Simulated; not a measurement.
# CdTe: convergence and cost, part 4 of 4

Aim, for CdTe: relax the cell with several choices of functional, then relax the cell with several choices of dispersion correction.

DFT PBE, scalar-relativistic, plane waves, PAW for the base; runs at other levels say so in their headings and inputs. Steps at another level of theory say so in their titles or inputs.

## 7. Relaxation, dispersion correction: r2SCAN, none

File input.yaml:

```yaml
crystal:
  lattice:
    - [4.6246684451, 0.0, 0.0]
    - [-2.3123342226, 4.0050803575, 0.0]
    - [0.0, 0.0, 10.499976]
  atoms:
    - { symbol: Cd, position: [0.0, 0.493627, 0.6666666667] }
    - { symbol: Cd, position: [0.506373, 0.506373, 0.0] }
    - { symbol: Cd, position: [0.493627, 0.0, 0.3333333333] }
    - { symbol: Te, position: [0.0, 0.497123, 0.1666666667] }
    - { symbol: Te, position: [0.502877, 0.502877, 0.5] }
    - { symbol: Te, position: [0.497123, 0.0, 0.8333333333] }
basis:
  ecutwfc: 500
kpoints:
  mp_grid: { grid: [12, 12, 4] }
hamiltonian:
  xc: r2scan
scf:
  occupations: { method: gaussian, width: 0.1 }
output:
  forces: true
  stress: true
  eigenvalues: true
  write_density: true
  write_potential: true
  elf: true
  volumetric_format: npy
relax:
  adjacent_minimum: "off"
  f_tol: 0.01
  max_steps: 60
  cell: { stress_tol: 0.05 }
```

Command:

```sh
$ dft run input.yaml --threads 1 --pin off --max-ram 2560MiB --backend cpu --events-out ev --progress --plain --runs-dir out
```

The program printed:

```text
Warning: RAYON_NUM_THREADS=1 ignored (pool sized by the plan → 1); use --threads N
Engine: dft, x86_64-unknown-linux-gnu
Pseudopotentials: kind: paw
Pseudopotential: Cd, paw, valence charge 20, recommended cutoff 500 eV (meta_gga), Cd.paw
Pseudopotential: Te, paw, valence charge 16, recommended cutoff 500 eV (meta_gga), Te.paw
Functional definition: r2SCAN
  parameter k0 = 0.174
  parameter k1 = 0.065
  parameter a1 = 4.9479
  exchange = r2scan_x(k0 = k0, k1 = k1, a1 = a1)
  correlation = r2scan_c
Crystal: 6 atoms, lattice volume = 194.482 Å³
Basis set: ecut = 500 eV, 4965 PW (Γ), exchange–correlation on 144×144×320 points (64 copies of the dense FFT grid, shifted against one another)
Bands: 65, of which v1, the nominal top of the filled ones, is band 54 counted from 1 (53 counted from 0)
Symmetry: 6 space group operations
Space group: P3121 (ITA 152), of the structure as read, at distance tolerance 5.8e-5 Å
k-points: 69 of 576 (time reversal used)
Non-local potential: Cd, projectors of the file, l = 0: 3, l = 1: 2, l = 2: 2, l = 3: 1
Non-local potential: Te, projectors of the file, l = 0: 2, l = 1: 2, l = 2: 2, l = 3: 2
PAW form: soft (Blöchl's): semilocal exchange-correlation on the pseudo side does not see the compensation charge
PAW frozen core: Cd, regenerated for the run's functional (the file was generated under x = pbe(κ = 0.804, μ = 0.2195149727645171), c = pbe(β = 0.06672455060314922))
PAW frozen core: Te, regenerated for the run's functional (the file was generated under x = pbe(κ = 0.804, μ = 0.2195149727645171), c = pbe(β = 0.06672455060314922))
PAW one-centre angular grid: Cd, 590 points (default); XC on 160 Gauss nodes
PAW one-centre angular grid: Te, 590 points (default); XC on 160 Gauss nodes
Initial density: superposition of atomic densities (neutral atoms: chi_scale 0, normalization atom), corrected by the library's trained network
Initial wavefunctions: pseudopotential atomic-orbital guess
Functional: x = r2scan, c = r2scan; τ floored in thin density (d = 2e-4 eV/Å³)
SCF iter   1: F=—  HF=-45791.793194 eV  |F-HF|=—  |Δ(HF+E_count)|=         —  Δρ=4.71e-3  dr2=2.32e-2  dr2_τ=3.14e-2  ethr=1.77e-3  ⟨swp⟩=7.8  Hψ=17782  notcnv=0  defer=57
preconditioner: auto → Resta (q_TF=auto, 2.474 Å⁻¹)  ε∞=3.8  [insulator: Δε(μ)=0.480 eV  Ē_g=11.637 eV  σ=0.100 eV  W_gap=1.00  n_scr=50 (ndim 8)  ℏωp=19.6 eV  f_vac=0.062  D(μ)=0.00/eV (n_scr^D=0)  ε∞_Penn≈3.8]
SCF iter   2: F=—  HF=-45791.812165 eV  |F-HF|=—  |Δ(HF+E_count)|=   1.90e-2  Δρ=2.62e-3  dr2=6.42e-3  dr2_τ=1.20e-3  ethr=2.15e-5  ⟨swp⟩=2.0  Hψ=7045  notcnv=0  defer=89
SCF iter   3: F=—  HF=-45791.815552 eV  |F-HF|=—  |Δ(HF+E_count)|=   3.39e-3  Δρ=4.89e-4  dr2=5.79e-4  dr2_τ=1.00e-5  ethr=5.94e-6  ⟨swp⟩=2.4  Hψ=6932  notcnv=0  defer=89
SCF iter   4: F=—  HF=-45791.815642 eV  |F-HF|=—  |Δ(HF+E_count)|=   9.05e-5  Δρ=1.21e-4  dr2=3.02e-5  dr2_τ=1.19e-6  ethr=5.36e-7  ⟨swp⟩=2.0  Hψ=6036  notcnv=0  defer=89
SCF iter   5: F=—  HF=-45791.815626 eV  |F-HF|=—  |Δ(HF+E_count)|=   1.68e-5  Δρ=4.72e-5  dr2=4.94e-6  dr2_τ=1.48e-7  ethr=2.79e-8  ⟨swp⟩=2.0  Hψ=7071  notcnv=0  defer=89
SCF iter   6: F=—  HF=-45791.815630 eV  |F-HF|=—  |Δ(HF+E_count)|=   4.19e-6  Δρ=8.72e-6  dr2=1.81e-7  dr2_τ=2.78e-9  ethr=4.58e-9  ⟨swp⟩=2.0  Hψ=6037  notcnv=0  defer=89
SCF iter   7: F=-45791.815630 eV  HF=-45791.815630 eV  |F-HF|=3.65e-9  |Δ(HF+E_count)|=   1.94e-7  Δρ=2.65e-6  dr2=1.51e-8  dr2_τ=7.03e-10  ethr=9.26e-11  ⟨swp⟩=15.0  Hψ=31553  notcnv=0
SCF 1 converged in 7 iterations: F = -45791.815630 eV  dr2 = 1.51e-8
relax step   1: F+E_penalty+E_count = -45791.81563008 eV  Δ(F+E_penalty+E_count) = +0.000e0 eV  max|allowed force component| = 8.421e-3 eV/Å  Δτ_max = 0.0000 Å  P = -1.262 GPa  Ω = 194.482 Å³  (7 SCF iters, dr2 threshold 1.00e-7 eV, accepted)
Crystal: 6 atoms, lattice volume = 185.136 Å³
Basis set: ecut = 500 eV, 4675 PW (Γ), exchange–correlation on 144×144×320 points (64 copies of the dense FFT grid, shifted against one another)
Initial density: handed on by an earlier stage of this run
Initial wavefunctions: those handed on with the density
iter 1 solved again at ethr=8.15e-6 eV; its pass at ethr=3.10e-3 eV (dr2=8.81e-3 eV) is discarded
SCF iter   1: F=—  HF=-45791.565656 eV  |F-HF|=—  |Δ(HF+E_count)|=         —  Δρ=2.11e-3  dr2=9.51e-3  dr2_τ=1.97e-1  ethr=8.15e-6  ⟨swp⟩=2.0  Hψ=21369  notcnv=0
preconditioner: auto → Resta (q_TF=auto, 2.494 Å⁻¹)  ε∞=3.9  [insulator: Δε(μ)=0.530 eV  Ē_g=11.818 eV  σ=0.100 eV  W_gap=1.00  n_scr=50 (ndim 8)  ℏωp=20.1 eV  f_vac=0.036  D(μ)=0.00/eV (n_scr^D=0)  ε∞_Penn≈3.9]
SCF iter   2: F=—  HF=-45791.832540 eV  |F-HF|=—  |Δ(HF+E_count)|=   2.67e-1  Δρ=9.07e-4  dr2=1.73e-3  dr2_τ=1.77e-4  ethr=8.15e-6  ⟨swp⟩=3.0  Hψ=9349  notcnv=0
SCF iter   3: F=—  HF=-45791.832626 eV  |F-HF|=—  |Δ(HF+E_count)|=   8.66e-5  Δρ=5.75e-4  dr2=7.49e-4  dr2_τ=1.84e-5  ethr=1.60e-6  ⟨swp⟩=2.4  Hψ=8000  notcnv=0
SCF iter   4: F=—  HF=-45791.832768 eV  |F-HF|=—  |Δ(HF+E_count)|=   1.42e-4  Δρ=1.43e-4  dr2=4.47e-5  dr2_τ=2.45e-6  ethr=6.94e-7  ⟨swp⟩=2.0  Hψ=6341  notcnv=0
SCF iter   5: F=—  HF=-45791.832696 eV  |F-HF|=—  |Δ(HF+E_count)|=   7.17e-5  Δρ=5.45e-5  dr2=4.67e-6  dr2_τ=1.54e-7  ethr=4.14e-8  ⟨swp⟩=2.0  Hψ=7997  notcnv=0
SCF iter   6: F=—  HF=-45791.832699 eV  |F-HF|=—  |Δ(HF+E_count)|=   2.73e-6  Δρ=2.67e-5  dr2=1.74e-6  dr2_τ=2.54e-8  ethr=4.33e-9  ⟨swp⟩=2.0  Hψ=5085  notcnv=0
SCF iter   7: F=-45791.832699 eV  HF=-45791.832699 eV  |F-HF|=1.27e-7  |Δ(HF+E_count)|=   3.76e-9  Δρ=1.53e-5  dr2=4.55e-7  dr2_τ=3.41e-9  ethr=5.56e-10  ⟨swp⟩=9.0  Hψ=30911  notcnv=0
SCF 2 converged in 7 iterations: F = -45791.832699 eV  dr2 = 4.55e-7
relax step   2: F+E_penalty+E_count = -45791.83269906 eV  Δ(F+E_penalty+E_count) = -1.707e-2 eV  max|allowed force component| = 6.283e-3 eV/Å  Δτ_max = 0.0021 Å  P = +0.903 GPa  Ω = 185.136 Å³  energy of the carried Pulay correction = +2.382e-3 eV  (7 SCF iters, dr2 threshold 6.00e-7 eV, accepted)
Crystal: 6 atoms, lattice volume = 188.847 Å³
Basis set: ecut = 500 eV, 4773 PW (Γ), exchange–correlation on 144×144×320 points (64 copies of the dense FFT grid, shifted against one another)
iter 1 solved again at ethr=1.57e-6 eV; its pass at ethr=3.10e-3 eV (dr2=1.69e-3 eV) is discarded
SCF iter   1: F=—  HF=-45791.802107 eV  |F-HF|=—  |Δ(HF+E_count)|=         —  Δρ=9.61e-4  dr2=1.87e-3  dr2_τ=3.30e-2  ethr=1.57e-6  ⟨swp⟩=2.0  Hψ=21692  notcnv=0
preconditioner: auto → Resta (q_TF=auto, 2.486 Å⁻¹)  ε∞=3.9  [insulator: Δε(μ)=0.644 eV  Ē_g=11.713 eV  σ=0.100 eV  W_gap=1.00  n_scr=50 (ndim 8)  ℏωp=19.9 eV  f_vac=0.059  D(μ)=0.00/eV (n_scr^D=0)  ε∞_Penn≈3.9]
SCF iter   2: F=—  HF=-45791.841619 eV  |F-HF|=—  |Δ(HF+E_count)|=   3.95e-2  Δρ=4.07e-4  dr2=3.30e-4  dr2_τ=3.03e-5  ethr=1.57e-6  ⟨swp⟩=3.0  Hψ=8508  notcnv=0
SCF iter   3: F=—  HF=-45791.841541 eV  |F-HF|=—  |Δ(HF+E_count)|=   7.88e-5  Δρ=2.34e-4  dr2=1.28e-4  dr2_τ=2.24e-6  ethr=3.05e-7  ⟨swp⟩=2.7  Hψ=8112  notcnv=0
SCF iter   4: F=—  HF=-45791.841552 eV  |F-HF|=—  |Δ(HF+E_count)|=   1.17e-5  Δρ=6.17e-5  dr2=9.13e-6  dr2_τ=3.52e-7  ethr=1.19e-7  ⟨swp⟩=2.0  Hψ=6348  notcnv=0
SCF iter   5: F=—  HF=-45791.841553 eV  |F-HF|=—  |Δ(HF+E_count)|=   1.08e-6  Δρ=2.38e-5  dr2=9.17e-7  dr2_τ=2.24e-8  ethr=8.45e-9  ⟨swp⟩=2.0  Hψ=6348  notcnv=0
SCF iter   6: F=-45791.841554 eV  HF=-45791.841554 eV  |F-HF|=1.18e-7  |Δ(HF+E_count)|=   3.06e-7  Δρ=1.37e-5  dr2=4.16e-7  dr2_τ=4.39e-9  ethr=5.56e-10  ⟨swp⟩=11.2  Hψ=30422  notcnv=0
SCF 3 converged in 6 iterations: F = -45791.841554 eV  dr2 = 4.16e-7
relax step   3: F+E_penalty+E_count = -45791.84155356 eV  Δ(F+E_penalty+E_count) = -8.854e-3 eV  max|allowed force component| = 4.622e-3 eV/Å  Δτ_max = 0.0016 Å  P = -0.044 GPa  Ω = 188.847 Å³  energy of the carried Pulay correction = +1.421e-3 eV  (6 SCF iters, dr2 threshold 6.00e-7 eV, accepted)
Initial wavefunctions: pseudopotential atomic-orbital guess (no wavefunctions were taken with the density)
```

Wall time 13 min (1 thread of Intel Xeon at 2.50GHz (Skylake/Cascade Lake), shared host).

It was stopped at the time limit.

Stopped at the time limit and not shown: r2SCAN, rVV10.

## 8. Summary of results

What follows sums up all 4 parts.

| quantity | value |
| --- | --- |
| relaxed volume by functional (Å³/atom) | LDA: 29.25; PBEsol: 30.31; PBE: 32.26 |
| dispersion correction of a full relaxation: r2SCAN, none | stopped at the time limit |

In words: The relaxed volumes span 10.3 %, from LDA (smallest) to PBE (largest). These runs have no spin-orbit coupling; with Te it would split and shift bands.
